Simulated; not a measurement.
**AsH₄+ (triplet): correlated methods under varied settings**

Aim: run AsH₄+ (triplet) at one geometry under a spread of methods and options, and see what each costs and gives.

Computed with an electronic-structure code, Gaussian basis. Level: the settings change from run to run.

7 further runs of the same task are left out: 3 that didn't finish, 4 set aside as unsound or not needed.

### Step 1. What is computed

The geometry is a PBE0/def2-TZVP stationary point (not a proven minimum) of the parent state, kept for this charge and spin. No spin-orbit coupling is included. The filled d shell of As may be among the frozen orbitals whatever the setting's name suggests; the logs give the count.

5 atoms, charge 1, spin multiplicity 3.

Atoms are counted from 1 here; the program's logs count them from 0.

Bond lengths: As1–H2 1.490 Å, As1–H3 1.490 Å, As1–H4 1.490 Å, As1–H5 1.490 Å. Angles: H2–As1–H3 109.5°, H2–As1–H4 109.5°, H2–As1–H5 109.5°, H3–As1–H4 109.5°, H3–As1–H5 109.5°, H4–As1–H5 109.5°.

### Step 2. MP2 on UHF/6-31G

in.yaml reads:

```yaml
crystal:
  periodic: [false, false, false]
  atoms:
    - {symbol: As, position_ang: [0.000000, 0.000000, 0.000000]}
    - {symbol: H, position_ang: [0.859076, 0.861798, 0.860132]}
    - {symbol: H, position_ang: [-0.862586, -0.857884, 0.860532]}
    - {symbol: H, position_ang: [-0.858082, 0.858870, -0.864044]}
    - {symbol: H, position_ang: [0.861592, -0.862784, -0.856620]}
basis:
  gaussian: {orbitals: 6-31G}
total_charge: 1
magnetization: {spin_polarized: true, initial_magnetization: 2}
correlation: {method: mp2, electrons: valence}
```

On the command line:

```console
$ dft run in.yaml --threads 1 --pin off --events-out ev --progress --plain --max-ram 2393MiB
```

What it wrote:

```text
Functional definition: HF
  name "HF"
  cite "Fock, Z. Phys. 61, 126 (1930) doi:10.1007/BF01340294"
  parent pbe
  exchange = exact_x
  correlation = 0
378 factors; integrals over basis functions are off by at most 3.5e-4 eV
mean field evaluation 1: about -60828.5876 eV, gradient 8.4e0 eV
mean field evaluation 2: about -60828.5958 eV, gradient 8.4e0 eV
mean field evaluation 4: about -60829.7907 eV, gradient 2.4e0 eV
mean field evaluation 8: about -60830.3759 eV, gradient 2.9e-1 eV
mean field evaluation 16: about -60830.3783 eV, gradient 2.6e-4 eV
mean field evaluation 32: about -60831.2254 eV, gradient 2.9e-6 eV
mean field evaluation 64: about -60830.3074 eV, gradient 5.7e-5 eV
mean field evaluation 96: about -60828.8711 eV, gradient 6.1e-1 eV
mean field evaluation 128: about -60829.2438 eV, gradient 4.1e-2 eV
mean field -60831.22537838 eV, -2235.5062997699 hartree, gradient 2.9e-6 eV, S^2 2.004931; 10 other end points of the search recorded, 0 dependent functions left out
9 core orbitals not correlated: weight in the atoms' cores, before any rotation towards them, 1.000 or more for the frozen orbitals, at most 0.000 for the correlated occupied ones
reference -60831.22537838 eV, -2235.5062997699 hartree; 10, 8 occupied and 18, 20 virtual orbitals, 378 factors
second order -5.58924642 eV of doubles, -0.00000000 eV of singles
Total energy: -60836.81462480 eV, -2235.7117007874 hartree
```

Wall time 1.5 s (1 thread of Arm Neoverse V2, shared host).

From the report: ⟨S²⟩ of the determinant 2.005 (pure triplet: 2.00).

### Step 3. HF/6-31G

in.yaml: that of step 2 with these lines changed.

```diff
@@ -12,2 +12,3 @@
 magnetization: {spin_polarized: true, initial_magnetization: 2}
-correlation: {method: mp2, electrons: valence}
+hamiltonian: {xc: hf, pseudopotentials: {relativity: scalar}}
+output: {forces: true, orbitals: {seedname: orbitals}}
```

The command is unchanged.

What it wrote (excerpt; [...] marks lines left out):

```text
Functional definition: HF
  name "HF"
  cite "Fock, Z. Phys. 61, 126 (1930) doi:10.1007/BF01340294"
  parent pbe
[...]
381 factors; integrals over basis functions are off by at most 3.4e-4 eV
[...]
mean field -61367.77732791 eV, -2255.2242202273 hartree, gradient 2.5e-5 eV, S^2 2.004143; 5 other end points of the search recorded, 0 dependent functions left out
[...]
reference -61367.77732791 eV, -2255.2242202273 hartree; 19, 17 occupied and 18, 20 virtual orbitals, 381 factors
WARN: the results are in doubt because the forces break the atoms' symmetry
Total energy: -61367.77732791 eV, -2255.2242202273 hartree
Relativity: scalar
Atom 0 at     0.000000     0.000000     0.000000 Å, force     8.326564     8.281172    -8.306740 eV/Å
Atom 1 at     0.859076     0.861798     0.860132 Å, force    -0.088410    -0.087492     0.189273 eV/Å
Atom 2 at    -0.862586    -0.857884     0.860532 Å, force    -7.960418    -7.917022     7.941465 eV/Å
Atom 3 at    -0.858082     0.858870    -0.864044 Å, force    -0.189478    -0.087661     0.087783 eV/Å
Atom 4 at     0.861592    -0.862784    -0.856620 Å, force    -0.088258    -0.188998     0.088220 eV/Å
Dipole moment:    -0.000556    -0.000553     0.000556 e Å
In doubt: the forces break the atoms' symmetry
```

It took 0.99 s on 1 thread of Arm Neoverse V2, shared host.

From the report: ⟨S²⟩ of the determinant 2.004 (pure triplet: 2.00). Mind the lines of doubt at the end of the log.

### Step 4. CCSD on UHF/aug-cc-pVDZ

in.yaml: that of step 3 with these lines changed.

```diff
@@ -9,6 +9,5 @@
 basis:
-  gaussian: {orbitals: 6-31G}
+  gaussian: {orbitals: aug-cc-pVDZ}
 total_charge: 1
 magnetization: {spin_polarized: true, initial_magnetization: 2}
-hamiltonian: {xc: hf, pseudopotentials: {relativity: scalar}}
-output: {forces: true, orbitals: {seedname: orbitals}}
+correlation: {method: ccsd, electrons: outside_noble_gas}
```

Launched as before.

What it wrote (excerpt; [...] marks lines left out):

```text
Functional definition: HF
  name "HF"
  cite "Fock, Z. Phys. 61, 126 (1930) doi:10.1007/BF01340294"
  parent pbe
[...]
758 factors; integrals over basis functions are off by at most 7.4e-4 eV
[...]
mean field -60840.93458779 eV, -2235.8631066345 hartree, gradient 5.2e-6 eV, S^2 2.005976; 20 other end points of the search recorded, 0 dependent functions left out
determinant -60840.93458779 eV, -2235.8631066345 hartree, with singles and doubles -60844.79317427 eV, -2236.0049070724 hartree
determinant -60840.39127998 eV, -2235.8431404410 hartree, with singles and doubles -60844.54903232 eV, -2235.9959350212 hartree
determinant -60840.30059257 eV, -2235.8398077400 hartree, with singles and doubles -60844.46458187 eV, -2235.9928315244 hartree
determinant -60839.79501374 eV, -2235.8212280606 hartree, with singles and doubles -60843.87940689 eV, -2235.9713267404 hartree
[...]
determinant -60839.22095902 eV, -2235.8001319389 hartree, with singles and doubles -60844.03668305 eV, -2235.9771065328 hartree
determinant -60840.93458779 eV, -2235.8631066345 hartree, with singles and doubles -60844.78847042 eV, -2236.0047342091 hartree
determinant -60840.39127998 eV, -2235.8431404410 hartree, with singles and doubles -60844.53928436 eV, -2235.9955767902 hartree
determinant -60840.30059257 eV, -2235.8398077400 hartree, with singles and doubles -60844.45366141 eV, -2235.9924302048 hartree
14 core orbitals not correlated: weight in the atoms' cores, before any rotation towards them, 0.999 or more for the frozen orbitals, at most 0.000 for the correlated occupied ones
reference -60840.93458779 eV, -2235.8631066345 hartree; 5, 3 occupied and 53, 55 virtual orbitals, 758 factors
second order -3.09252351 eV of doubles, -0.00000000 eV of singles
cycle   1  -3.85388242 eV  change    2.1e-7 eV  update   4.0e-6
Total energy: -60844.78847021 eV, -2236.0047342014 hartree
```

Run time: 29 s. Hardware: 1 thread of Arm Neoverse V2, shared host.

From the report: ⟨S²⟩ of the determinant 2.006 (pure triplet: 2.00); correlation -3.8539 eV; T1 0.018; largest double amplitude 0.03.

### Step 5. All runs side by side

 † marks a result that the program doubts.

| level | correlated | functions | energy (eV) | time |
| --- | --- | --- | --- | --- |
| MP2 on UHF/6-31G | valence | 37 | -60836.8146 | 1.5 s |
| HF/6-31G (relativity set) † |  | 37 | -61367.7773 | 0.99 s |
| CCSD on UHF/aug-cc-pVDZ | outside noble gas | 72 | -60844.7885 | 29 s |

### Step 6. Summary of results

| quantity | value |
| --- | --- |
| runs | 3 |
| quickest | HF/6-31G (relativity set) †, 0.99 s |
| slowest | CCSD on UHF/aug-cc-pVDZ, 29 s |

Total energies in different bases, with other cores or another treatment of relativity can't be set against each other. CCSD on UHF/aug-cc-pVDZ took 29 times as long as HF/6-31G (relativity set) †; the jobs differ in more than the method.
